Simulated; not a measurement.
# CH₆B₂O: single points with varied inputs

Aim: run CH₆B₂O under a spread of inputs, and see what each costs and gives.

Computed with an electronic-structure code, Gaussian basis. Level: the settings change from run to run.

### Step 1. The geometry

The geometry comes from an earlier relaxation with PBE0-D4 in a triple-zeta def2 set; it is a stationary point, not always the lowest conformer.

SMILES `BB(C)O`, 10 atoms, charge 0, spin multiplicity 1.

Atoms are counted from 1 here; the program's logs count them from 0.

Bond lengths: B1–B2 1.681 Å, B1–H5 1.201 Å, B1–H6 1.200 Å, B2–C3 1.575 Å, B2–O4 1.367 Å, C3–H7 1.093 Å, C3–H8 1.094 Å, C3–H9 1.097 Å, O4–H10 0.959 Å. Angles: B2–B1–H5 121.9°, B2–B1–H6 122.5°, H5–B1–H6 115.4°, B1–B2–C3 118.7°, B1–B2–O4 125.5°, C3–B2–O4 115.8°, B2–C3–H7 113.8°, B2–C3–H8 111.5°, B2–C3–H9 108.5°, H7–C3–H8 109.0°, H7–C3–H9 106.2°, H8–C3–H9 107.5°, B2–O4–H10 114.4°.

### Step 2. B3LYP5/aug-cc-pVDZ

This run has relativity set to scalar.

in.yaml

```yaml
crystal:
  periodic: [false, false, false]
  atoms:
    - {symbol: B, position_ang: [-1.157384, 0.826847, -0.622105]}
    - {symbol: B, position_ang: [0.289403, 0.045904, -0.271047]}
    - {symbol: C, position_ang: [0.377312, -0.834654, 1.032241]}
    - {symbol: O, position_ang: [1.432597, 0.117828, -1.017867]}
    - {symbol: H, position_ang: [-2.010441, 0.312082, -1.292162]}
    - {symbol: H, position_ang: [-1.440363, 1.898922, -0.162158]}
    - {symbol: H, position_ang: [-0.546496, -1.370995, 1.265904]}
    - {symbol: H, position_ang: [1.200401, -1.552476, 0.975699]}
    - {symbol: H, position_ang: [0.572651, -0.174460, 1.886722]}
    - {symbol: H, position_ang: [1.365320, 0.679802, -1.792327]}
basis:
  gaussian: {orbitals: aug-cc-pVDZ}
hamiltonian: {xc: {name: B3LYP5}, pseudopotentials: {relativity: scalar}}
```

Started as:

```bash
> dft run in.yaml --threads 2 --pin off --events-out ev --progress --plain --max-ram 4352MiB
```

The program printed:

```text
Functional definition: B3LYP5
  name "B3LYP5"
  cite "Stephens, Devlin, Chabalowski & Frisch, J. Phys. Chem. 98, 11623 (1994) doi:10.1021/j100096a001"
  cite "Becke, Phys. Rev. A 38, 3098 (1988) doi:10.1103/PhysRevA.38.3098"
  cite "Lee, Yang & Parr, Phys. Rev. B 37, 785 (1988) doi:10.1103/PhysRevB.37.785"
  cite "Vosko, Wilk & Nusair, Can. J. Phys. 58, 1200 (1980) doi:10.1139/p80-159"
  parameter a0 = 0.2
  parameter ax = 0.72
  parameter ac = 0.81
  exchange = (1 - a0 - ax)*slater_x + ax*b88_x + a0*exact_x
  correlation = (1 - ac)*vwn5_c + ac*lyp_c
1187 factors; their error is unknown
mean field evaluation 1: about -4524.0145 eV, gradient 7.0e1 eV
mean field evaluation 2: about -4512.4909 eV, gradient 1.0e2 eV
mean field evaluation 4: about -4534.7153 eV, gradient 6.0e0 eV
mean field evaluation 8: about -4534.7970 eV, gradient 2.2e-2 eV
mean field evaluation 16: about -4534.7807 eV, gradient 3.5e-5 eV
mean field -4534.78072665 eV, -166.6501179197 hartree, gradient 3.5e-5 eV, S^2 0.000000; 0 other end points of the search recorded, 0 dependent functions left out
reference -4534.78107261 eV, -166.6501306334 hartree; 15, 15 occupied and 131, 131 virtual orbitals, 1187 factors
Total energy: -4534.78107261 eV, -166.6501306334 hartree
Relativity: scalar
```

Run time: 2.6 s. Hardware: 2 threads of Arm Neoverse V1, shared host.

### Step 3. LC-wPBE/pcseg-2

Options: charge +1, multiplicity 2, coordinates scaled by 0.92, a point charge of 0.50 e beside it, high accuracy.

in.yaml

```yaml
crystal:
  periodic: [false, false, false]
  atoms:
    - {symbol: B, position_ang: [-1.064794, 0.760699, -0.572337]}
    - {symbol: B, position_ang: [0.266250, 0.042232, -0.249363]}
    - {symbol: C, position_ang: [0.347127, -0.767882, 0.949662]}
    - {symbol: O, position_ang: [1.317990, 0.108402, -0.936437]}
    - {symbol: H, position_ang: [-1.849606, 0.287116, -1.188789]}
    - {symbol: H, position_ang: [-1.325134, 1.747008, -0.149186]}
    - {symbol: H, position_ang: [-0.502777, -1.261315, 1.164632]}
    - {symbol: H, position_ang: [1.104369, -1.428278, 0.897644]}
    - {symbol: H, position_ang: [0.526839, -0.160503, 1.735784]}
    - {symbol: H, position_ang: [1.256095, 0.625417, -1.648941]}
basis:
  gaussian: {orbitals: pcseg-2, point_charges: [{charge: 0.50, position_ang: [5.406, -0.486, -0.632]}]}
total_charge: 1
magnetization: {spin_polarized: true, initial_magnetization: 1}
hamiltonian: {xc: {name: LC-wPBE}}
accuracy: high
output: {forces: true}
```

The command is unchanged.

The program printed, shortened:

```text
Functional definition: LC-wPBE
  name "LC-wPBE"
  cite "Vydrov & Scuseria, J. Chem. Phys. 125, 234109 (2006) doi:10.1063/1.2409292"
  cite "Heyd & Scuseria, J. Chem. Phys. 120, 7274 (2004) doi:10.1063/1.1668634"
  cite "Ernzerhof & Perdew, J. Chem. Phys. 109, 3313 (1998) doi:10.1063/1.476928"
  cite "Perdew, Burke & Ernzerhof, Phys. Rev. Lett. 77, 3865 (1996) doi:10.1103/PhysRevLett.77.3865"
  parent pbe
[...]
3703 factors; integrals over basis functions are off by at most 4.0e-9 eV
651 factors; integrals over basis functions are off by at most 2.7e-9 eV
[...]
mean field -4520.61057224 eV, -166.1293743501 hartree, gradient 8.9e-8 eV, S^2 0.755984; 0 other end points of the search recorded, 0 dependent functions left out
[...]
reference -4520.61057224 eV, -166.1293743501 hartree; 15, 14 occupied and 189, 190 virtual orbitals, 3703 factors
Total energy: -4520.61057224 eV, -166.1293743501 hartree
Atom 0 at    -1.064794     0.760699    -0.572337 Å, force    -3.353324     1.266242    -0.088315 eV/Å
Atom 1 at     0.266250     0.042232    -0.249363 Å, force     3.717380    -1.358215    -0.194975 eV/Å
Atom 2 at     0.347127    -0.767882     0.949662 Å, force    -2.319191    -0.307793     1.557823 eV/Å
Atom 3 at     1.317990     0.108402    -0.936437 Å, force     1.672213    -1.687806     1.549391 eV/Å
Atom 4 at    -1.849606     0.287116    -1.188789 Å, force    -1.211907    -1.838366    -1.695098 eV/Å
Atom 5 at    -1.325134     1.747008    -0.149186 Å, force     0.314063     2.423128     1.344985 eV/Å
Atom 6 at    -0.502777    -1.261315     1.164632 Å, force    -3.032232    -1.881671     1.018889 eV/Å
Atom 7 at     1.104369    -1.428278     0.897644 Å, force     2.812059    -2.275299    -0.997705 eV/Å
Atom 8 at     0.526839    -0.160503     1.735784 Å, force     0.506211     2.384104     2.728957 eV/Å
Atom 9 at     1.256095     0.625417    -1.648941 Å, force     0.700392     3.302760    -5.217130 eV/Å
Dipole moment:    -0.443218     0.278090    -0.151156 e Å
```

It took 28 s on 2 threads of Arm Neoverse V1, shared host; peak memory 1.3 GiB.

Largest force 6.214 eV/Å, ⟨S²⟩ 0.756.

### Step 4. revPBE0/def2-mTZVP

Set apart from the defaults: multiplicity 3, restricted open-shell orbitals, atoms shaken by 0.08 Å, D4 dispersion.

in.yaml

```yaml
crystal:
  periodic: [false, false, false]
  atoms:
    - {symbol: B, position_ang: [-1.023334, 0.768880, -0.595806]}
    - {symbol: B, position_ang: [0.387176, -0.029158, -0.226757]}
    - {symbol: C, position_ang: [0.366332, -0.805607, 1.019429]}
    - {symbol: O, position_ang: [1.383295, 0.096241, -1.091259]}
    - {symbol: H, position_ang: [-1.964923, 0.298706, -1.206743]}
    - {symbol: H, position_ang: [-1.468553, 1.965699, -0.194628]}
    - {symbol: H, position_ang: [-0.538626, -1.417725, 1.285576]}
    - {symbol: H, position_ang: [1.120082, -1.500282, 1.005445]}
    - {symbol: H, position_ang: [0.557819, -0.056074, 1.805146]}
    - {symbol: H, position_ang: [1.279481, 0.737985, -1.894718]}
basis:
  gaussian: {orbitals: def2-mTZVP}
magnetization: {spin_polarized: false, initial_magnetization: 2}
hamiltonian: {xc: {name: revPBE0}, dispersion: d4}
output: {forces: true}
```

The command is unchanged.

The program printed, shortened:

```text
Functional definition: revPBE0
  name "revPBE0"
  cite "Zhang & Yang, Phys. Rev. Lett. 80, 890 (1998) doi:10.1103/PhysRevLett.80.890"
  cite "Adamo & Barone, J. Chem. Phys. 110, 6158 (1999) doi:10.1063/1.478522"
  cite "Perdew, Burke & Ernzerhof, Phys. Rev. Lett. 77, 3865 (1996) doi:10.1103/PhysRevLett.77.3865"
[...]
954 factors; integrals over basis functions are off by at most 1.1e-3 eV
[...]
mean field -4529.93435358 eV, -166.4720169944 hartree, gradient 2.7e-5 eV, S^2 2.000000; 2 other end points of the search recorded, 0 dependent functions left out
[...]
reference -4529.93439941 eV, -166.4720186784 hartree; 16, 14 occupied and 83, 85 virtual orbitals, 954 factors
Total energy: -4530.27270692 eV, -166.4844512503 hartree
Atom 0 at    -1.023334     0.768880    -0.595806 Å, force    -4.455554     3.729511    -0.805371 eV/Å
Atom 1 at     0.387176    -0.029158    -0.226757 Å, force     1.127000     0.462809    -1.962094 eV/Å
Atom 2 at     0.366332    -0.805607     1.019429 Å, force    -2.535581    -0.420663     2.791491 eV/Å
Atom 3 at     1.383295     0.096241    -1.091259 Å, force     0.395754     1.413482    -2.038641 eV/Å
Atom 4 at    -1.964923     0.298706    -1.206743 Å, force     0.911187    -1.026169     0.005150 eV/Å
Atom 5 at    -1.468553     1.965699    -0.194628 Å, force     1.823647    -1.636959     0.084291 eV/Å
Atom 6 at    -0.538626    -1.417725     1.285576 Å, force     0.535408     1.105323    -0.317513 eV/Å
Atom 7 at     1.120082    -1.500282     1.005445 Å, force     2.492250    -1.742363     0.015699 eV/Å
Atom 8 at     0.557819    -0.056074     1.805146 Å, force    -0.160798    -0.368800     0.120307 eV/Å
Atom 9 at     1.279481     0.737985    -1.894718 Å, force    -0.133311    -1.516171     2.106681 eV/Å
Dipole moment:     0.504391    -0.272697     0.151263 e Å
```

Run time: 3.6 s. Hardware: 2 threads of Arm Neoverse V1, shared host.

Largest force 5.866 eV/Å, dipole 2.85 D.

### Step 5. PBE0/ANO-RCC-VTZP

Set apart from the defaults: charge -1, multiplicity 2, density fitting with def2-universal-jkfit.

in.yaml

```yaml
crystal:
  periodic: [false, false, false]
  atoms:
    - {symbol: B, position_ang: [-1.157384, 0.826847, -0.622105]}
    - {symbol: B, position_ang: [0.289403, 0.045904, -0.271047]}
    - {symbol: C, position_ang: [0.377312, -0.834654, 1.032241]}
    - {symbol: O, position_ang: [1.432597, 0.117828, -1.017867]}
    - {symbol: H, position_ang: [-2.010441, 0.312082, -1.292162]}
    - {symbol: H, position_ang: [-1.440363, 1.898922, -0.162158]}
    - {symbol: H, position_ang: [-0.546496, -1.370995, 1.265904]}
    - {symbol: H, position_ang: [1.200401, -1.552476, 0.975699]}
    - {symbol: H, position_ang: [0.572651, -0.174460, 1.886722]}
    - {symbol: H, position_ang: [1.365320, 0.679802, -1.792327]}
basis:
  gaussian: {orbitals: ANO-RCC-VTZP, fitting: {mean_field: def2-universal-jkfit}}
total_charge: -1
magnetization: {spin_polarized: true, initial_magnetization: 1}
hamiltonian: {xc: {name: PBE0}}
output: {forces: true}
```

Launched as before.

The program printed, shortened:

```text
Functional definition: PBE0
  name "PBE0"
  cite "Adamo & Barone, J. Chem. Phys. 110, 6158 (1999) doi:10.1063/1.478522"
  cite "Perdew, Burke & Ernzerhof, Phys. Rev. Lett. 77, 3865 (1996) doi:10.1103/PhysRevLett.77.3865"
  parent pbe
[...]
410 factors; integrals over basis functions are off by at most 9.4e-1 eV
[...]
mean field -4533.57241001 eV, -166.6057131020 hartree, gradient 3.2e-5 eV, S^2 0.753022; 3 other end points of the search recorded, 0 dependent functions left out
[...]
reference -4533.57246294 eV, -166.6057150474 hartree; 16, 15 occupied and 188, 189 virtual orbitals, 410 factors
Total energy: -4533.57246294 eV, -166.6057150474 hartree
Relativity: scalar
Atom 0 at    -1.157384     0.826847    -0.622105 Å, force     0.450455     0.114328    -0.357334 eV/Å
Atom 1 at     0.289403     0.045904    -0.271047 Å, force    -1.218411     0.545694    -0.132786 eV/Å
Atom 2 at     0.377312    -0.834654     1.032241 Å, force     0.439950    -0.431411     0.258171 eV/Å
Atom 3 at     1.432597     0.117828    -1.017867 Å, force     0.964801    -0.468738     0.124510 eV/Å
Atom 4 at    -2.010441     0.312082    -1.292162 Å, force    -0.272203    -0.189516    -0.143384 eV/Å
Atom 5 at    -1.440363     1.898922    -0.162158 Å, force    -0.102203     0.290012     0.188501 eV/Å
Atom 6 at    -0.546496    -1.370995     1.265904 Å, force     0.044772     0.124825    -0.112842 eV/Å
Atom 7 at     1.200401    -1.552476     0.975699 Å, force     0.180389    -0.183132     0.175625 eV/Å
Atom 8 at     0.572651    -0.174460     1.886722 Å, force    -0.013708     0.017641    -0.008796 eV/Å
Atom 9 at     1.365320     0.679802    -1.792327 Å, force    -0.473842     0.180297     0.008335 eV/Å
Dipole moment:     0.571660    -0.549653     0.530095 e Å
```

Run time: 11 s. Hardware: 2 threads of Arm Neoverse V1, shared host.

Largest force 1.342 eV/Å, ⟨S²⟩ 0.753.

[end of part 1 of 2]
